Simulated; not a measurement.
# ZnS: rattled cells, part 2 of 2

Aim: for ZnS, compute energies and forces of randomly disturbed cells.

DFT r2SCAN, scalar-relativistic, plane waves, PAW.

## Step 7: rms move = 0.373 Å

File input.yaml:

```yaml
crystal:
  lattice:
    - [5.3465389568, -0.0112058198, -0.0630170103]
    - [0.0112058198, -5.3975986086, 0.0077553823]
    - [0.0630170103, 0.0077553823, -5.326574176]
  atoms:
    - { symbol: Zn, position: [-0.0384775787, 0.4303888481, 0.5202222154] }
    - { symbol: Zn, position: [0.4993388002, -0.010882573, 0.500080864] }
    - { symbol: Zn, position: [0.490891938, 0.566837176, 0.0415499636] }
    - { symbol: Zn, position: [0.0351835492, -0.0288472403, -0.0034499879] }
    - { symbol: S, position: [0.7051711824, 0.7641337014, 0.7876613649] }
    - { symbol: S, position: [0.2550415541, 0.2196806966, 0.7506992921] }
    - { symbol: S, position: [0.2504665301, 0.7513041243, 0.1405181526] }
    - { symbol: S, position: [0.8023840248, 0.307385267, 0.2627181353] }
basis:
  ecutwfc: 500
kpoints:
  mp_grid: { grid: [4, 4, 4] }
hamiltonian:
  xc: r2scan
scf:
  occupations: { method: gaussian, width: 0.05 }
output:
  forces: true
  stress: true
  eigenvalues: true
```

The run is started by

```sh
dft run input.yaml --threads 2 --pin off --max-ram 5120MiB --backend cpu --events-out ev --progress --plain --runs-dir out
```

The program printed, cut to the lines that bear on the results:

```text
[...]
SCF converged after 9 iterations
Free energy (F): -16924.186851 eV
[...]
E sigma→0 (E₀):  -16924.186851 eV
Fermi energy:    7.340225 eV
[...]
--- Forces (eV/Å), atoms counted from 1 ---
  atom   1  Zn     6.14182231    -5.02669166   -10.04957607
  atom   2  Zn     0.12648497    -0.14325510     0.94658994
  atom   3  Zn    11.32266807    11.68484368     3.47217946
  atom   4  Zn    -6.25723239    -5.45167459     3.34810763
  atom   5  S      3.67591241    -0.70562591     3.33122330
  atom   6  S     -0.04487228    -2.05611698     0.71633208
  atom   7  S     -7.48767288    -4.09934168   -11.84463626
  atom   8  S     -7.47709672     5.79795028    10.07990021
[...]
--- Stress (GPa, compression-positive) ---
       33.138680      13.830688      -0.866299
       13.830687      21.689080       2.839358
       -0.866299       2.839357      23.774086
  P = ⅓ Tr σ = 26.2006 GPa (262.006 kbar)
--- Band table (eV; the first three rows and the last of 36) ---
[...]
```

It took 69 s on 2 threads of Intel Xeon at 2.50GHz (Skylake/Cascade Lake), shared host; peak memory 0.72 GiB.

## Step 8: rms move = 0.308 Å

File input.yaml:

```yaml
crystal:
  lattice:
    - [5.4741828619, -0.0373108312, 0.0138044124]
    - [0.0373108312, -5.6313065627, -0.0102714993]
    - [-0.0138044124, -0.0102714993, -5.5961486274]
  atoms:
    - { symbol: Zn, position: [-0.0003500364, 0.5103801261, 0.490066816] }
    - { symbol: Zn, position: [0.4451961607, 0.0079152984, 0.5103166562] }
    - { symbol: Zn, position: [0.4947232973, 0.5026005243, -0.0073487024] }
    - { symbol: Zn, position: [0.0042269378, -0.0064655648, 0.013404308] }
    - { symbol: S, position: [0.6943677212, 0.7906453858, 0.7538061069] }
    - { symbol: S, position: [0.2580724657, 0.2849636004, 0.6881129273] }
    - { symbol: S, position: [0.2920008576, 0.6984319803, 0.2499953226] }
    - { symbol: S, position: [0.811762596, 0.2115286495, 0.3016465655] }
basis:
  ecutwfc: 500
kpoints:
  mp_grid: { grid: [4, 4, 4] }
hamiltonian:
  xc: r2scan
scf:
  occupations: { method: gaussian, width: 0.05 }
output:
  forces: true
  stress: true
  eigenvalues: true
```

The run is started by

```sh
dft run input.yaml --threads 2 --pin off --max-ram 5120MiB --backend cpu --events-out ev --progress --plain --runs-dir out
```

The program printed, cut to the lines that bear on the results:

```text
Warning: RAYON_NUM_THREADS=2 ignored (pool sized by the plan → 2); use --threads N
[...]
[... 4 set-up lines as earlier in the session ...]
[...]
Crystal: 8 atoms, lattice volume = 172.502 Å³
Basis set: ecut = 500 eV, 4379 PW (Γ), exchange–correlation on 160×180×180 points (64 copies of the dense FFT grid, shifted against one another)
Bands: 44, of which v1, the nominal top of the filled ones, is band 36 counted from 1 (35 counted from 0)
[... 1 set-up line as earlier in the session ...]
Space group: P1 (ITA 1), of the structure as read, at distance tolerance 5.6e-5 Å
k-points: 36 of 64 (time reversal used)
[...]
SCF converged after 9 iterations
Free energy (F): -16931.041493 eV
[...]
E sigma→0 (E₀):  -16931.041493 eV
Fermi energy:    5.514085 eV
[...]
--- Forces (eV/Å), atoms counted from 1 ---
  atom   1  Zn    -0.86317325    -1.00275527     0.20554463
  atom   2  Zn     1.28289767     1.03261530     1.37232743
  atom   3  Zn     1.07326067     1.01313743     1.34280094
  atom   4  Zn    -0.07353200     0.20329254     0.34987607
  atom   5  S      2.02295947     1.16391820    -0.52923848
  atom   6  S     -0.03594846    -0.02658108    -3.39488629
  atom   7  S     -1.82958169    -2.28400529    -0.70674372
  atom   8  S     -1.57691038    -0.09964578     1.36031570
[...]
--- Stress (GPa, compression-positive) ---
       -1.974833       2.168775       0.565800
        2.168775      -1.836380       0.680252
        0.565800       0.680252      -1.607435
  P = ⅓ Tr σ = -1.8062 GPa (-18.062 kbar)
--- Band table (eV; the first three rows and the last of 36) ---
[...]
```

Run time: 66 s. Hardware: 2 threads of Intel Xeon at 2.50GHz (Skylake/Cascade Lake), shared host; peak memory 0.8 GiB.

## Step 9: rms move = 0.395 Å

File input.yaml:

```yaml
crystal:
  lattice:
    - [5.2927848625, 0.0565144208, -0.0787146307]
    - [-0.0565144208, -5.2243526119, 0.0627613429]
    - [0.0787146307, 0.0627613429, -5.2985596843]
  atoms:
    - { symbol: Zn, position: [-0.0002810884, 0.5290944365, 0.5789559145] }
    - { symbol: Zn, position: [0.5283000554, 0.0301317068, 0.4915007981] }
    - { symbol: Zn, position: [0.5421049539, 0.4492846667, -0.0133867222] }
    - { symbol: Zn, position: [-0.0611246449, -0.0118272728, -0.0877659151] }
    - { symbol: S, position: [0.740582887, 0.707854166, 0.755551756] }
    - { symbol: S, position: [0.3079380616, 0.1983195132, 0.7619478388] }
    - { symbol: S, position: [0.1835212873, 0.7919976796, 0.2660433061] }
    - { symbol: S, position: [0.758958488, 0.3051451041, 0.2471530238] }
basis:
  ecutwfc: 500
kpoints:
  mp_grid: { grid: [4, 4, 4] }
hamiltonian:
  xc: r2scan
scf:
  occupations: { method: gaussian, width: 0.05 }
output:
  forces: true
  stress: true
  eigenvalues: true
```

The run is started by

```sh
dft run input.yaml --threads 2 --pin off --max-ram 5120MiB --backend cpu --events-out ev --progress --plain --runs-dir out
```

The program printed, cut to the lines that bear on the results:

```text
Warning: RAYON_NUM_THREADS=2 ignored (pool sized by the plan → 2); use --threads N
[...]
[... 4 set-up lines as earlier in the session ...]
[...]
Crystal: 8 atoms, lattice volume = 146.443 Å³
Basis set: ecut = 500 eV, 3767 PW (Γ), exchange–correlation on 160×160×160 points (64 copies of the dense FFT grid, shifted against one another)
Bands: 44, of which v1, the nominal top of the filled ones, is band 36 counted from 1 (35 counted from 0)
[... 1 set-up line as earlier in the session ...]
Space group: P1 (ITA 1), of the structure as read, at distance tolerance 5.3e-5 Å
k-points: 36 of 64 (time reversal used)
[...]
SCF converged after 10 iterations
Free energy (F): -16928.480858 eV
[...]
E sigma→0 (E₀):  -16928.480858 eV
Fermi energy:    7.476808 eV
[...]
--- Forces (eV/Å), atoms counted from 1 ---
  atom   1  Zn     5.85231491     3.43090008     4.58179707
  atom   2  Zn     0.64937915     2.11666471     3.26362457
  atom   3  Zn    -3.42936841    -1.35971973    -0.33830361
  atom   4  Zn     3.25634948    -3.24697213    -3.73987759
  atom   5  S     -6.40463288    -2.39793283     0.06831165
  atom   6  S     -4.04772882    -1.79671608    -1.54995246
  atom   7  S      1.51325910     0.50777839     0.05765352
  atom   8  S      2.61042957     2.74601352    -2.34325923
[...]
--- Stress (GPa, compression-positive) ---
       17.167841       0.170687       4.490075
        0.170687      15.473547       6.243247
        4.490075       6.243246      16.339077
  P = ⅓ Tr σ = 16.3268 GPa (163.268 kbar)
--- Band table (eV; the first three rows and the last of 36) ---
[...]
```

It took 68 s on 2 threads of Intel Xeon at 2.50GHz (Skylake/Cascade Lake), shared host; peak memory 0.71 GiB.

## Step 10: Point rms move = 0.045 Å

File input.yaml:

```yaml
crystal:
  lattice:
    - [5.4093, 0.0, 0.0]
    - [0.0, -5.4093, 0.0]
    - [0.0, 0.0, -5.4093]
  atoms:
    - { symbol: Zn, position: [0.0072134857, 0.4963912397, 0.4976190418] }
    - { symbol: Zn, position: [0.491354967, -0.0031231113, 0.4907223177] }
    - { symbol: Zn, position: [0.5012922382, 0.495063187, 0.0013494199] }
    - { symbol: Zn, position: [0.0012307924, 0.00323413, 0.0030203405] }
    - { symbol: S, position: [0.7476925315, 0.7544059184, 0.7560893878] }
    - { symbol: S, position: [0.25331934, 0.2610249864, 0.7487964914] }
    - { symbol: S, position: [0.248128689, 0.7435919344, 0.24731426] }
    - { symbol: S, position: [0.7497679562, 0.2494117154, 0.2550887409] }
basis:
  ecutwfc: 500
kpoints:
  mp_grid: { grid: [4, 4, 4] }
hamiltonian:
  xc: r2scan
scf:
  occupations: { method: gaussian, width: 0.05 }
output:
  forces: true
  stress: true
  eigenvalues: true
```

The run is started by

```sh
dft run input.yaml --threads 2 --pin off --max-ram 5120MiB --backend cpu --events-out ev --progress --plain --runs-dir out
```

The program printed, cut to the lines that bear on the results:

```text
Warning: RAYON_NUM_THREADS=2 ignored (pool sized by the plan → 2); use --threads N
[...]
[... 4 set-up lines as earlier in the session ...]
[...]
Crystal: 8 atoms, lattice volume = 158.279 Å³
Basis set: ecut = 500 eV, 3959 PW (Γ), exchange–correlation on 160×160×160 points (64 copies of the dense FFT grid, shifted against one another)
Bands: 44, of which v1, the nominal top of the filled ones, is band 36 counted from 1 (35 counted from 0)
[... 1 set-up line as earlier in the session ...]
Space group: P1 (ITA 1), of the structure as read, at distance tolerance 5.4e-5 Å
k-points: 36 of 64 (time reversal used)
[...]
SCF converged after 9 iterations
Free energy (F): -16933.730467 eV
[...]
E sigma→0 (E₀):  -16933.730467 eV
Fermi energy:    6.804140 eV
[...]
--- Forces (eV/Å), atoms counted from 1 ---
  atom   1  Zn    -0.46121314    -0.28104045    -0.23189325
  atom   2  Zn     0.19704769     0.00659717    -0.38812976
  atom   3  Zn     0.24549503    -0.20258619     0.01978239
  atom   4  Zn    -0.02157034    -0.02648990     0.18259034
  atom   5  S      0.09865186     0.08410938     0.34289185
  atom   6  S     -0.09717376     0.67323269    -0.07730638
  atom   7  S      0.00911739    -0.26609122     0.05476335
  atom   8  S      0.02965385     0.01226989     0.09731447
[...]
--- Stress (GPa, compression-positive) ---
       -0.736381      -0.369166      -0.473664
       -0.369166      -0.762999      -0.050338
       -0.473664      -0.050338      -0.729655
  P = ⅓ Tr σ = -0.7430 GPa (-7.430 kbar)
--- Band table (eV; the first three rows and the last of 36) ---
[...]
```

It took 55 s on 2 threads of Intel Xeon at 2.50GHz (Skylake/Cascade Lake), shared host; peak memory 0.73 GiB.

## Step 11: rms move = 0.304 Å

File input.yaml:

```yaml
crystal:
  lattice:
    - [5.3067423866, 0.0809886742, 0.1015779871]
    - [-0.0809886742, -5.4742937994, -0.0902058946]
    - [-0.1015779871, -0.0902058946, -5.4259311724]
  atoms:
    - { symbol: Zn, position: [0.0520416413, 0.5315295216, 0.5339515352] }
    - { symbol: Zn, position: [0.5218225463, 0.0290476322, 0.4674560608] }
    - { symbol: Zn, position: [0.4690981762, 0.5308973587, -0.0135325991] }
    - { symbol: Zn, position: [0.011834713, 0.0202333072, -0.0156318731] }
    - { symbol: S, position: [0.7441774681, 0.6746126388, 0.7385886813] }
    - { symbol: S, position: [0.2335128885, 0.211615151, 0.7320539335] }
    - { symbol: S, position: [0.2107097103, 0.790020679, 0.2564085629] }
    - { symbol: S, position: [0.7568028563, 0.2120437116, 0.3007056984] }
basis:
  ecutwfc: 500
kpoints:
  mp_grid: { grid: [4, 4, 4] }
hamiltonian:
  xc: r2scan
scf:
  occupations: { method: gaussian, width: 0.05 }
output:
  forces: true
  stress: true
  eigenvalues: true
```

The run is started by

```sh
dft run input.yaml --threads 2 --pin off --max-ram 5120MiB --backend cpu --events-out ev --progress --plain --runs-dir out
```

The program printed, cut to the lines that bear on the results:

```text
[...]
SCF converged after 9 iterations
Free energy (F): -16929.964223 eV
[...]
E sigma→0 (E₀):  -16929.964223 eV
Fermi energy:    6.723450 eV
[...]
--- Forces (eV/Å), atoms counted from 1 ---
  atom   1  Zn    -0.66791336     1.02730775     0.63306109
  atom   2  Zn    -5.94608084     5.18374631    -4.68102200
  atom   3  Zn    -0.62863213     1.07604958    -1.36682797
  atom   4  Zn    -2.68218925     0.67238203    -0.95700864
  atom   5  S     -0.07968701    -2.40591934    -0.19535809
  atom   6  S      2.01148711    -1.51043096     0.37802749
  atom   7  S      1.89759539     1.72322935     0.19819094
  atom   8  S      6.09542071    -5.76635028     5.99096157
[...]
--- Stress (GPa, compression-positive) ---
       11.488438      -7.875202       7.163733
       -7.875203       5.071771      -9.667022
        7.163734      -9.667023       6.821938
  P = ⅓ Tr σ = 7.7940 GPa (77.940 kbar)
--- Band table (eV; the first three rows and the last of 36) ---
[...]
```

Wall time 53 s (2 threads of Intel Xeon at 2.50GHz (Skylake/Cascade Lake), shared host); peak memory 0.72 GiB.

## Step 12: The scan collected

The scan, with free energies counted from the undisturbed cell:

```
rms move (Å)  ΔE (meV/atom)  largest force (eV/Å)  shortest distance (Å)  pressure (GPa)  gap on the mesh (eV)
       0.000            0.0                  0.00                   2.34            -0.9                  2.65
       0.045            8.2                  0.68                   2.29            -0.7                  2.61
       0.256          270.5                  5.70                   2.00             2.5                  2.15
       0.304          479.0                 10.31                   1.82             7.8                  1.89
       0.308          344.3                  3.40                   2.11            -1.8                  1.76
       0.373         1201.1                 16.64                   1.70            26.2                  2.04
       0.395          664.4                  8.19                   1.89            16.3                  1.18
       0.432         1864.4                 48.55                   1.45            42.4                  2.34
       0.537         1041.2                 14.02                   1.77            10.1                  1.00
```

## Step 13: Summary of results

The summary covers parts 1 to 2.

| quantity | value |
| --- | --- |
| costliest cell | 1864.4 meV/atom at an rms move of 0.432 Å |

What this shows: The cost runs from 8.2 to 1864.4 meV/atom. Energy over the square of the rms move lies between 3.6 and 10.0 eV/Å² per atom; a harmonic solid under isotropic random moves would keep it roughly constant, while strain and close contacts change it. The gap on the mesh stays between 1.00 and 2.65 eV. Where forces pass 15 eV/Å atoms stand far too close, the PAW spheres overlap strongly and those numbers are rough.
